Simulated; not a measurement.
# CuCl: stress in a strained cell

Aim: deform CuCl (equal xx and yy strain of +1 %) and compute stress, forces and field gradients with LAPW, PAW and all-electron datasets made for the crystal.

Program: an electronic-structure code. Level of theory: DFT LDA, scalar-relativistic. These are calculated values, not measurements.

**1. Starting point**

It takes space group F-43m (No. 216, cubic). The conventional cell has a = 5.420 Å, b = 5.420 Å, c = 5.420 Å, α = 90.00°, β = 90.00°, γ = 90.00°. Cu (site symmetry -43m) is surrounded by 4 Cl at 2.35 Å. Cl (site symmetry -43m) has 4 Cu at 2.35 Å as nearest neighbours.

As a file:

```
CELL_PARAMETERS angstrom
0.00000 2.71010 2.71010
2.71010 0.00000 2.71010
2.71010 2.71010 0.00000
ATOMIC_POSITIONS crystal
Cu 0.00000 0.00000 0.00000
Cl 0.75000 0.75000 0.75000
```

Atoms are numbered in the order of the input: Cu1, Cl2.

**2. After the deformation**

Space group F-43m before, I-4m2 after.

**3. Full-potential LAPW**

input.yaml reads:

```yaml
crystal:
  lattice:
    - [0.0, 2.737201, 2.7101]
    - [2.737201, 0.0, 2.7101]
    - [2.737201, 2.737201, 0.0]
  atoms:
    - { symbol: Cu, position: [0.0, 0.0, 0.0] }
    - { symbol: Cl, position: [0.75, 0.75, 0.75] }
kpoints:
  mp_grid: { grid: [11, 11, 11] }
  band_path:
    path:
      - [0.0, 0.0, 0.0]
      - [0.0, 0.5, 0.5]
      - [0.25, 0.75, 0.5]
      - [0.0, 0.5, 0.0]
      - [0.0, 0.0, 0.0]
      - [0.5, 0.5, 0.0]
      - [0.3775125, 0.6224875, 0.0]
      - [-0.3775125, 0.3775125, 0.0]
      - [0.0, 0.0, 0.0]
    npoints: 5
scf:
  occupations: { method: fermi_dirac, width: 0.03 }
hamiltonian:
  xc: lda
  pseudopotentials: { kind: all_electron, lapw: { basis_error: 0.00025 } }
output:
  forces: true
  stress: true
  eigenvalues: true
```

On the command line:

```bash
dft run input.yaml --threads 1 --pin off --max-ram 3072MiB --backend cpu --events-out ev --progress --plain --runs-dir out
```

The program printed, cut to the lines that bear on the results:

```text
LAPW: plane waves up to 9.257 Å⁻¹, error target 2.5e-4 eV per atom; small_component_spin mean_spin; Cl in spheres of 1.061 Å, 15 of its electrons in bands, Dirac shells []; Cu in spheres of 1.302 Å, 19 of its electrons in bands, Dirac shells []
[...]
Pseudopotentials: kind: all_electron
Pseudopotential: Cu, LAPW, valence charge 19, Koelling and Harmon's equation, gaussian nucleus
Pseudopotential: Cl, LAPW, valence charge 15, Koelling and Harmon's equation, gaussian nucleus
Functional definition: SPW92
[...]
Crystal: 2 atoms, lattice volume = 40.610 Å³
Basis set: ecut = 326.49157979361945 eV, 535 PW (Γ), exchange–correlation at level 2
Bands: 21, of which v1, the nominal top of the filled ones, is band 17 counted from 1 (16 counted from 0)
Symmetry: 8 space group operations
Space group: I-4m2 (ITA 119), of the structure as read, at distance tolerance 3.4e-5 Å
k-points: 126 of 1331 (time reversal used)
[...]
SCF iter   1: F=—  HF=-57488.492990 eV  |F-HF|=—  |Δ(HF+E_count)|=         —  Δρ=2.23e-2  dr2=2.74e-1  ethr=8.02e-4  ⟨swp⟩=2.0  Hψ=18134  notcnv=0
[...]
the basis was enlarged: its passes take 1.5 MiB over the memory plan, 1 of 1 planned eigensolver slots
[...]
SCF iter   7: F=-57488.261922 eV  HF=-57488.261922 eV  |F-HF|=9.84e-9  |Δ(HF+E_count)|=   2.33e-7  Δρ=8.30e-6  dr2=1.45e-8  ethr=1.79e-9  ⟨swp⟩=2.0  Hψ=7562  notcnv=0
[...]
NSCF: frozen V_eff on 41 k-points
SCF converged after 7 iterations
Free energy (F): -57488.261922 eV
[...]
E sigma→0 (E₀):  -57488.261919 eV
Entropy (-TS):   -0.000006 eV (-0.003 meV/atom)
Fermi energy:    7.143431 eV
[...]
--- Forces (eV/Å), atoms counted from 1 ---
  atom   1  Cu     0.00000000     0.00000000    -0.00000000
  atom   2  Cl    -0.00000000     0.00000000    -0.00000000
[...]
--- Stress (GPa, compression-positive) ---
       -7.359031       0.000000       0.000000
        0.000000      -7.359031       0.000000
        0.000000       0.000000      -7.151331
  P = ⅓ Tr σ = -7.2898 GPa (-72.898 kbar)
--- Band table (eV; the first three rows and the last of 126) ---
  k-point 0: bands = ["-239.5013", "-179.3969", "-179.3969", "-179.3952", "-103.2726", "-61.1428", "-61.1413", "-61.1413", "-9.7657", "2.1925", "2.1925", "2.2081", "5.4573", "5.4697", "6.9267", "6.9267", "6.9389", "7.2858", "13.5258", "13.5258", "13.5416"]
[...]
```

Wall time 51 s (1 thread of Arm Neoverse V2, shared host); peak memory 0.51 GiB.

In short: pressure -7.29 GPa; gap 0.35 eV, direct at Γ.

**4. PAW with frozen cores**

input.yaml reads:

```yaml
crystal:
  lattice:
    - [0.0, 2.737201, 2.7101]
    - [2.737201, 0.0, 2.7101]
    - [2.737201, 2.737201, 0.0]
  atoms:
    - { symbol: Cu, position: [0.0, 0.0, 0.0] }
    - { symbol: Cl, position: [0.75, 0.75, 0.75] }
kpoints:
  mp_grid: { grid: [11, 11, 11] }
scf:
  occupations: { method: fermi_dirac, width: 0.03 }
hamiltonian:
  xc: lda
  pseudopotentials: { kind: paw }
output:
  forces: true
  stress: true
  eigenvalues: true
  efg: { contact_densities: true }
```

On the command line:

```bash
dft run input.yaml --threads 1 --pin off --max-ram 3072MiB --backend cpu --events-out ev --progress --plain --runs-dir out
```

The program printed, cut to the lines that bear on the results:

```text
[...]
Pseudopotentials: kind: paw
Pseudopotential: Cu, paw, valence charge 19, recommended cutoff 420 eV (normal)
Pseudopotential: Cl, paw, valence charge 7, recommended cutoff 420 eV (normal)
Functional definition: SPW92
[...]
Crystal: 2 atoms, lattice volume = 40.610 Å³
Basis set: ecut = 420 eV, 797 PW (Γ)
Bands: 17, of which v1, the nominal top of the filled ones, is band 13 counted from 1 (12 counted from 0)
Symmetry: 8 space group operations
Space group: I-4m2 (ITA 119), of the structure as read, at distance tolerance 3.4e-5 Å
k-points: 126 of 1331 (time reversal used)
[...]
SCF iter   1: F=—  HF=-7600.443725 eV  |F-HF|=—  |Δ(HF+E_count)|=         —  Δρ=1.55e-2  dr2=5.50e-2  ethr=1.77e-3  ⟨swp⟩=6.0  Hψ=11160  notcnv=0
[...]
  atom   1  Cu     0.00000000     0.00000000    -0.00000000
  atom   2  Cl     0.00000000     0.00000000     0.00000000
[...]
--- Stress (GPa, compression-positive) ---
       -7.372153       0.000000      -0.000000
        0.000000      -7.372153       0.000000
       -0.000000       0.000000      -7.164045
  P = ⅓ Tr σ = -7.3028 GPa (-73.028 kbar)
--- PAW observables at the nuclei: V_zz in 10²¹ V/m², potentials from the cell's mean, atoms counted from 1 ---
  atom   1  Cu V_zz =    +0.090998   η = 0.0000   by run symmetry: allowed
            electrostatic potential = -3753.377667 V   contact ρ = 146753.715403 e/Å³
  atom   2  Cl V_zz =    -0.221949   η = 0.0000   by run symmetry: allowed
            electrostatic potential = -1774.199153 V   contact ρ = 23905.462037 e/Å³
--- Band table (eV; the first three rows and the last of 126) ---
  k-point 0: bands = ["-103.5935", "-61.4607", "-61.4591", "-61.4591", "-10.0932", "1.8739", "1.8739", "1.8896", "5.1402", "5.1525", "6.6096", "6.6096", "6.6218", "6.9633", "13.2038", "13.2038", "13.2196"]
[...]
```

Run time: 8.2 s. Hardware: 1 thread of Arm Neoverse V2, shared host; peak memory 0.4 GiB.

This run gives: pressure -7.30 GPa; gap on the k mesh 0.34 eV (an odd mesh misses the zone boundary); Vzz Cu1 0.09 (η = 0.00), Cl2 -0.22 (η = 0.00) (10²¹ V/m²).

**5. Datasets made for this crystal**

Changes to input.yaml since step 4:

```diff
@@ -14,3 +14,3 @@
   xc: lda
-  pseudopotentials: { kind: paw }
+  pseudopotentials: { kind: all_electron, datasets: crystal }
 output:
```

On the command line:

```bash
dft run input.yaml --threads 1 --pin off --max-ram 3072MiB --backend cpu --events-out ev --progress --plain --runs-dir out
```

The program printed, cut to the lines that bear on the results:

```text
[...]
Pseudopotentials: kind: all_electron
Pseudopotential: Cu, paw, valence charge 19, recommended cutoff 280 eV (normal), Koelling and Harmon's equation, gaussian nucleus
Pseudopotential: Cl, paw, valence charge 7, recommended cutoff 280 eV (normal), Koelling and Harmon's equation, gaussian nucleus
Functional definition: SPW92
[...]
Crystal: 2 atoms, lattice volume = 40.610 Å³
Basis set: ecut = 280 eV, 411 PW (Γ)
Bands: 13, of which v1, the nominal top of the filled ones, is band 9 counted from 1 (8 counted from 0)
Symmetry: 8 space group operations
Space group: I-4m2 (ITA 119), of the structure as read, at distance tolerance 3.4e-5 Å
k-points: 126 of 1331 (time reversal used)
[...]
SCF iter   1: F=—  HF=-57488.509376 eV  |F-HF|=—  |Δ(HF+E_count)|=         —  Δρ=4.55e-2  dr2=9.03e-1  ethr=5.57e-3  ⟨swp⟩=2.9  Hψ=9389  notcnv=0
[...]
  atom   1  Cu     0.00000000    -0.00000000     0.00000000
  atom   2  Cl    -0.00000000     0.00000000     0.00000000
[...]
--- Stress (GPa, compression-positive) ---
       -7.359513      -0.000000       0.000000
       -0.000000      -7.359513       0.000000
        0.000000       0.000000      -7.151557
  P = ⅓ Tr σ = -7.2902 GPa (-72.902 kbar)
  It holds what live shells' own plane waves past their cutoff add
--- PAW observables at the nuclei: V_zz in 10²¹ V/m², potentials from the cell's mean, atoms counted from 1 ---
  atom   1  Cu V_zz =    +0.088763   η = 0.0000   by run symmetry: allowed
            electrostatic potential = -3750.338935 V   contact ρ = 146822.874272 e/Å³
  atom   2  Cl V_zz =    -0.226725   η = 0.0000   by run symmetry: allowed
            electrostatic potential = -1771.066188 V   contact ρ = 23929.855588 e/Å³
--- Band table (eV; the first three rows and the last of 126) ---
  k-point 0: bands = ["-9.7657", "2.1926", "2.1926", "2.2082", "5.4577", "5.4701", "6.9270", "6.9270", "6.9392", "7.2859", "13.5258"]
[...]
```

Run time: 21 s. Hardware: 1 thread of Arm Neoverse V2, shared host; peak memory 0.71 GiB.

Result: pressure -7.29 GPa; gap on the k mesh 0.35 eV (an odd mesh misses the zone boundary); Vzz Cu1 0.09 (η = 0.00), Cl2 -0.23 (η = 0.00) (10²¹ V/m²).

**6. Side by side**

Stress (GPa, compression positive):

```csv
method,xx,yy,zz,yz,xz,xy
LAPW,-7.36,-7.36,-7.15,0.00,0.00,0.00
PAW,-7.37,-7.37,-7.16,0.00,0.00,0.00
crystal datasets,-7.36,-7.36,-7.15,0.00,0.00,0.00
```

| method | pressure (GPa) | gap on the k mesh (eV) | Vzz Cu1 (10²¹ V/m²) | Vzz Cl2 (10²¹ V/m²) | SCF cycles, all passes |
| --- | --- | --- | --- | --- | --- |
| LAPW | -7.29 | 0.35 | – | – | 7 |
| PAW | -7.30 | 0.34 | 0.09 | -0.22 | 7 |
| crystal datasets | -7.29 | 0.35 | 0.09 | -0.23 | 8 |

**7. What came out**

```
                                 quantity                                              value
                                 pressure  LAPW -7.29, PAW -7.30, crystal datasets -7.29 GPa
largest shear or deviatoric stress (LAPW)                                           0.14 GPa
```

**Reading.** The largest part of the stress beyond the pressure is 0.14 GPa in size, in the zz component; the atoms are carried along and not relaxed. No run of the undeformed cell stands beside it, so the pressure holds what the given cell had before the change. PAW: stress within 0.01 GPa of LAPW. Crystal datasets: stress within 0.01 GPa of LAPW.
